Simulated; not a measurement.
**Se³⁺ in [Ar] 3d10 4s2 4p1: an all-electron calculation**

Wanted: eigenvalues, radial structure and energy terms of the selenium ion Se3+.

Method: scalar-relativistic Kohn-Sham, PW91, spin-polarised, spherical densities, finite nucleus; open shells are filled with parallel spins first. Code: a radial shooting solver on a logarithmic mesh, Libxc functionals.

**1. Starting point**

| Item | Value |
| --- | --- |
| element | selenium (Z = 34) |
| charge | +3 |
| electrons | 31 |
| configuration | [Ar] 3d10 4s2 4p1 |
| nuclear rms radius | 4.14 fm |

Outer shells as boxes (Hund's rule):

Se³⁺
```
[Ar] core
3d [↑↓][↑↓][↑↓][↑↓][↑↓]
4s [↑↓]
4p [↑ ][  ][  ]
```

**2. The calculation**

Input:

```text
Z 34
configuration [Ar] 3d10 4s2 4p1 5s0 4d0
relativity scalar-relativistic
functional pw91,pw91
spin polarised
nucleus finite rms 4.14 fm
c 137.035999084
```

Started as:

```
> python run_ks.py task.json out
```

This one command runs every case of the session in turn.

Q: Predict the outcome of this run.

As calculated:

```
                        quantity                   value
                    total energy     -2428.18755 hartree
exchange-correlation share of it                  3.60 %
                            −T/E                  1.0204
          highest occupied level       4p up, -37.130 eV
    most extended occupied level  4p up, <r> = 1.88 bohr
 radius at density 0.001 e/bohr³               3.27 bohr
    maxima of the radial density                       3
         ionisation energy, NIST        42.947 (exp.) eV
```

**Reading.** The radial density shows 3 maxima for 4 occupied principal shells; where shells overlap, one shows as a shoulder or not at all. −T/E is 1.020: with relativity the kinetic term as defined here no longer equals −E. The top level binds by 37.130 eV, 86 % of the NIST ionisation energy of 42.947 eV; the potential of a semilocal functional falls off too fast, so its top eigenvalue is too shallow. Open shells are spherical and high-spin; term and fine-structure splittings are not resolved.

**Sources of the measured values.**

NIST reports: ionisation energy of Se³⁺ 42.947 eV.

Run time: the run behind this took 0.3 s of wall time on one thread of Arm Neoverse N1. The host was shared with other jobs, which can slow a run.
